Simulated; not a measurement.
# Al3Au: a listed cell, distorted in several ways

A set of self-consistent runs on Al3Au under further strains and shifts, swapped elements, distortions that keep the symmetry, other functionals, to map its energy surface near the listed cell.

Program: an electronic-structure code. Level of theory: DFT PBEsol, scalar-relativistic, plane waves, PAW. These are calculated values, not measurements.

## (1) Starting point

It takes space group I4/mmm (No. 139, tetragonal). The conventional cell has a = 4.051 Å, b = 4.051 Å, c = 8.113 Å, α = 90.00°, β = 90.00°, γ = 90.00°. Around Al (site symmetry -4m2) lie 8 Al at 2.86 to 2.87 Å and 4 Au at 2.87 Å. Al (site symmetry 4/mmm) has 4 Au at 2.86 Å and 8 Al at 2.87 Å as nearest neighbours. Around Au (site symmetry 4/mmm) lie 12 Al at 2.86 to 2.87 Å.

Coordinates:

```cif
data_structure
_symmetry_space_group_name_H-M 'I4/mmm'
_symmetry_Int_Tables_number 139
_cell_length_a 4.0507
_cell_length_b 4.0507
_cell_length_c 8.1132
_cell_angle_alpha 90.000
_cell_angle_beta 90.000
_cell_angle_gamma 90.000
_cell_volume 133.12
loop_
_atom_site_label
_atom_site_type_symbol
_atom_site_symmetry_multiplicity
_atom_site_Wyckoff_symbol
_atom_site_fract_x
_atom_site_fract_y
_atom_site_fract_z
_atom_site_occupancy
Al1 Al 4 d 0.00000 0.50000 0.25000 1
Al2 Al 2 b 0.50000 0.50000 0.00000 1
Au1 Au 2 a 0.00000 0.00000 0.00000 1
```

The structure comes from the Materials Project (structure only).

## (2) Functional and cell changed: r2SCAN

The change: strain xx, yy, zz, yz, xz, xy = +0.4, +0.4, +0.4, +0.0, +0.0, +0.0 %.

Input file input.yaml:

```yaml
crystal:
  lattice:
    - [-2.0334545853, 2.0334545853, 4.072866966]
    - [2.0334545853, -2.0334545853, 4.072866966]
    - [2.0334545853, 2.0334545853, -4.072866966]
  atoms:
    - { symbol: Al, position: [0.75, 0.25, 0.5] }
    - { symbol: Al, position: [0.25, 0.75, 0.5] }
    - { symbol: Al, position: [0.5, 0.5, 0.0] }
    - { symbol: Au, position: [0.0, 0.0, 0.0] }
basis:
  ecutwfc: 500
kpoints:
  mp_grid: { grid: [14, 14, 14] }
hamiltonian:
  xc: r2scan
scf:
  occupations: { method: gaussian, width: 0.1 }
output:
  forces: true
  stress: true
  eigenvalues: true
```

On the command line:

```
dft run input.yaml --threads 1 --pin off --max-ram 1331MiB --backend cpu --events-out ev --progress --plain --runs-dir out
```

Log, cut to the lines that bear on the results:

```text
Warning: RAYON_NUM_THREADS=1 ignored (pool sized by the plan → 1); use --threads N
[...]
Pseudopotentials: kind: paw
Pseudopotential: Al, paw, valence charge 3, recommended cutoff 500 eV (meta_gga), Al.paw
Pseudopotential: Au, paw, valence charge 19, recommended cutoff 500 eV (meta_gga), Au.paw
Functional definition: r2SCAN
[...]
Crystal: 4 atoms, lattice volume = 67.364 Å³
Basis set: ecut = 500 eV, 1679 PW (Γ), exchange–correlation on 160×160×160 points (64 copies of the dense FFT grid, shifted against one another)
Bands: 18, of which v1, the nominal top of the filled ones, is band 14 counted from 1 (13 counted from 0)
Symmetry: 16 space group operations
Space group: I4/mmm (ITA 139), of the structure as read, at distance tolerance 4.1e-5 Å
k-points: 244 of 2744
[...]
SCF iter   1: F=—  HF=-14785.067318 eV  |F-HF|=—  |Δ(HF+E_count)|=         —  Δρ=1.02e-2  dr2=1.17e-1  dr2_τ=2.62e-2  ethr=1.77e-3  ⟨swp⟩=6.1  Hψ=23212  notcnv=0
[...]
SCF iter   7: F=-14785.088152 eV  HF=-14785.088152 eV  |F-HF|=2.64e-9  |Δ(HF+E_count)|=   2.70e-7  Δρ=6.46e-6  dr2=2.84e-8  dr2_τ=1.32e-9  ethr=3.57e-10  ⟨swp⟩=6.3  Hψ=20965  notcnv=0
[...]
SCF converged after 7 iterations
Free energy (F): -14785.088152 eV
[...]
E sigma→0 (E₀):  -14785.084861 eV
Entropy (-TS):   -0.006581 eV (-1.645 meV/atom)
Fermi energy:    11.408419 eV
[...]
--- Forces (eV/Å), atoms counted from 1 ---
  atom   1  Al     0.00000000     0.00000000     0.00000000
  atom   2  Al    -0.00000000     0.00000000    -0.00000000
  atom   3  Al     0.00000000    -0.00000000    -0.00000000
  atom   4  Au     0.00000000    -0.00000000     0.00000000
[...]
--- Stress (GPa, compression-positive) ---
       -4.101800      -0.000000       0.000000
       -0.000000      -4.101800       0.000000
        0.000000      -0.000000      -3.649945
  P = ⅓ Tr σ = -3.9512 GPa (-39.512 kbar)
--- Band table (eV; the first three rows and the last of 244) ---
  k-point 0: bands = ["-97.5025", "-48.3210", "-48.3210", "-48.3197", "-0.3775", "5.0844", "5.1618", "5.3339", "5.3339", "5.8602", "8.5881", "11.3934", "11.3934", "11.8566", "12.2270", "12.2270", "12.2828", "12.4642"]
[...]
```

Run time: 70 s. Hardware: 1 thread of an x86-64 CPU, shared host; peak memory 0.86 GiB.

## (3) A change within the space group

What differs from the listed cell: strain xx, yy, zz, yz, xz, xy = -2.3, -2.3, -0.8, +0.0, +0.0, +0.0 %.

Input file input.yaml:

```yaml
crystal:
  lattice:
    - [-1.9782035011, 1.9782035011, 4.023051918]
    - [1.9782035011, -1.9782035011, 4.023051918]
    - [1.9782035011, 1.9782035011, -4.023051918]
  atoms:
    - { symbol: Al, position: [0.75, 0.25, 0.5] }
    - { symbol: Al, position: [0.25, 0.75, 0.5] }
    - { symbol: Al, position: [0.5, 0.5, 0.0] }
    - { symbol: Au, position: [0.0, 0.0, 0.0] }
basis:
  ecutwfc: 420
kpoints:
  mp_grid: { grid: [14, 14, 14] }
hamiltonian:
  xc: pbesol
scf:
  occupations: { method: gaussian, width: 0.1 }
output:
  forces: true
  stress: true
  eigenvalues: true
```

On the command line:

```
dft run input.yaml --threads 1 --pin off --max-ram 1331MiB --backend cpu --events-out ev --progress --plain --runs-dir out
```

Log, cut to the lines that bear on the results:

```text
Warning: RAYON_NUM_THREADS=1 ignored (pool sized by the plan → 1); use --threads N
[...]
Pseudopotentials: kind: paw
Pseudopotential: Al, paw, valence charge 3, recommended cutoff 420 eV (normal), Al.paw
Pseudopotential: Au, paw, valence charge 19, recommended cutoff 420 eV (normal), Au.paw
Functional definition: PBEsol
[...]
Crystal: 4 atoms, lattice volume = 62.973 Å³
Basis set: ecut = 420 eV, 1233 PW (Γ), exchange–correlation on 72×72×72 points (8 copies of the dense FFT grid, shifted against one another)
Bands: 18, of which v1, the nominal top of the filled ones, is band 14 counted from 1 (13 counted from 0)
Symmetry: 16 space group operations
Space group: I4/mmm (ITA 139), of the structure as read, at distance tolerance 4.0e-5 Å
k-points: 244 of 2744
[...]
SCF iter   1: F=—  HF=-14581.254810 eV  |F-HF|=—  |Δ(HF+E_count)|=         —  Δρ=2.31e-3  dr2=3.44e-3  ethr=1.77e-3  ⟨swp⟩=6.1  Hψ=23295  notcnv=0
[...]
SCF converged after 6 iterations
Free energy (F): -14581.254583 eV
[...]
E sigma→0 (E₀):  -14581.251205 eV
Entropy (-TS):   -0.006755 eV (-1.689 meV/atom)
Fermi energy:    12.368406 eV
[...]
--- Forces (eV/Å), atoms counted from 1 ---
  atom   1  Al     0.00000000    -0.00000000     0.00000000
  atom   2  Al    -0.00000000     0.00000000    -0.00000000
  atom   3  Al     0.00000000     0.00000000    -0.00000000
  atom   4  Au    -0.00000000    -0.00000000    -0.00000000
[...]
--- Stress (GPa, compression-positive) ---
        3.879326      -0.000000       0.000000
       -0.000000       3.879326      -0.000000
        0.000000       0.000000       1.783229
  P = ⅓ Tr σ = 3.1806 GPa (31.806 kbar)
--- Band table (eV; the first three rows and the last of 244) ---
  k-point 0: bands = ["-94.5753", "-45.9503", "-45.9473", "-45.9473", "0.6811", "5.9539", "5.9983", "6.2931", "6.2931", "6.8064", "9.4464", "12.3445", "12.3445", "12.6327", "13.1164", "13.2439", "13.2439", "13.3911"]
[...]
```

It took 25 s on 1 thread of an x86-64 CPU, shared host; peak memory 0.53 GiB.

## (4) A distortion that keeps the symmetry

Against the listed cell: strain xx, yy, zz, yz, xz, xy = +1.6, +1.6, +7.6, +0.0, +0.0, +0.0 %.

input.yaml: that of step 3 with these lines changed.

```diff
@@ -2,5 +2,5 @@
   lattice:
-    - [-1.9782035011, 1.9782035011, 4.023051918]
-    - [1.9782035011, -1.9782035011, 4.023051918]
-    - [1.9782035011, 1.9782035011, -4.023051918]
+    - [-2.0571307281, 2.0571307281, 4.36368462]
+    - [2.0571307281, -2.0571307281, 4.36368462]
+    - [2.0571307281, 2.0571307281, -4.36368462]
   atoms:
```

On the command line:

```
dft run input.yaml --threads 1 --pin off --max-ram 1331MiB --backend cpu --events-out ev --progress --plain --runs-dir out
```

Log, cut to the lines that bear on the results:

```text
Warning: RAYON_NUM_THREADS=1 ignored (pool sized by the plan → 1); use --threads N
[...]
Pseudopotentials: kind: paw
Pseudopotential: Al, paw, valence charge 3, recommended cutoff 420 eV (normal), Al.paw
Pseudopotential: Au, paw, valence charge 19, recommended cutoff 420 eV (normal), Au.paw
Functional definition: PBEsol
[...]
Crystal: 4 atoms, lattice volume = 73.865 Å³
Basis set: ecut = 420 eV, 1435 PW (Γ), exchange–correlation on 72×72×72 points (8 copies of the dense FFT grid, shifted against one another)
Bands: 18, of which v1, the nominal top of the filled ones, is band 14 counted from 1 (13 counted from 0)
Symmetry: 16 space group operations
Space group: I4/mmm (ITA 139), of the structure as read, at distance tolerance 4.2e-5 Å
k-points: 244 of 2744
[...]
SCF iter   1: F=—  HF=-14580.927208 eV  |F-HF|=—  |Δ(HF+E_count)|=         —  Δρ=1.90e-3  dr2=3.40e-3  ethr=1.77e-3  ⟨swp⟩=6.0  Hψ=22383  notcnv=0
[...]
SCF converged after 6 iterations
Free energy (F): -14580.927299 eV
[...]
E sigma→0 (E₀):  -14580.923265 eV
Entropy (-TS):   -0.008068 eV (-2.017 meV/atom)
Fermi energy:    9.937486 eV
[...]
--- Forces (eV/Å), atoms counted from 1 ---
  atom   1  Al     0.00000000    -0.00000000     0.00000000
  atom   2  Al    -0.00000000     0.00000000     0.00000000
  atom   3  Al    -0.00000000     0.00000000     0.00000000
  atom   4  Au     0.00000000     0.00000000    -0.00000000
[...]
--- Stress (GPa, compression-positive) ---
       -8.725500      -0.000000       0.000000
       -0.000000      -8.725500      -0.000000
        0.000000      -0.000000     -11.091251
  P = ⅓ Tr σ = -9.5141 GPa (-95.141 kbar)
--- Band table (eV; the first three rows and the last of 244) ---
  k-point 0: bands = ["-96.2768", "-47.6505", "-47.6505", "-47.6359", "-0.4105", "4.4137", "4.5515", "4.8506", "4.8506", "5.1827", "7.2415", "9.4582", "10.3305", "10.3305", "10.5494", "10.7163", "10.7163", "11.2020"]
[...]
```

Run time: 26 s. Hardware: 1 thread of an x86-64 CPU, shared host; peak memory 0.56 GiB.

## (5) Substitution of an element, cell strained: Al → B, first probe

Against the listed cell: B takes all sites of Al, and lengths are scaled by 0.867 as a first guess of the size; strain xx, yy, zz, yz, xz, xy = +5.3, +5.3, -0.7, +0.0, +0.0, +0.0 %.

Input file input.yaml:

```yaml
crystal:
  lattice:
    - [-1.8472793114, 1.8472793114, 3.4890602633]
    - [1.8472793114, -1.8472793114, 3.4890602633]
    - [1.8472793114, 1.8472793114, -3.4890602633]
  atoms:
    - { symbol: B, position: [0.75, 0.25, 0.5] }
    - { symbol: B, position: [0.25, 0.75, 0.5] }
    - { symbol: B, position: [0.5, 0.5, 0.0] }
    - { symbol: Au, position: [0.0, 0.0, 0.0] }
basis:
  ecutwfc: 420
kpoints:
  mp_grid: { grid: [8, 8, 8] }
hamiltonian:
  xc: pbesol
scf:
  occupations: { method: gaussian, width: 0.1 }
output:
  forces: true
  stress: true
  eigenvalues: true
```

On the command line:

```
dft run input.yaml --threads 1 --pin off --max-ram 1331MiB --backend cpu --events-out ev --progress --plain --runs-dir out
```

Log, cut to the lines that bear on the results:

```text
[...]
SCF converged after 6 iterations
Free energy (F): -13457.090233 eV
[...]
E sigma→0 (E₀):  -13457.086763 eV
Entropy (-TS):   -0.006942 eV (-1.735 meV/atom)
Fermi energy:    11.948273 eV
[...]
--- Forces (eV/Å), atoms counted from 1 ---
  atom   1  B      0.00000000    -0.00000000     0.00000000
  atom   2  B      0.00000000    -0.00000000     0.00000000
  atom   3  B     -0.00000000     0.00000000    -0.00000000
  atom   4  Au     0.00000000     0.00000000     0.00000000
[...]
--- Stress (GPa, compression-positive) ---
      -20.700684       0.000000       0.000000
        0.000000     -20.700684       0.000000
        0.000000       0.000000     -25.440014
  P = ⅓ Tr σ = -22.2805 GPa (-222.805 kbar)
--- Band table (eV; the first three rows and the last of 59) ---
  k-point 0: bands = ["-94.6830", "-46.0795", "-46.0357", "-46.0357", "-0.5610", "5.5921", "5.8236", "5.8236", "5.9605", "7.0858", "9.2283", "10.4107", "11.8683", "11.8683", "12.4438", "13.1364", "13.1364", "14.7516"]
[...]
```

Run time: 5.4 s. Hardware: 1 thread of an x86-64 CPU, shared host; peak memory 0.36 GiB.

[end of part 1 of 2]
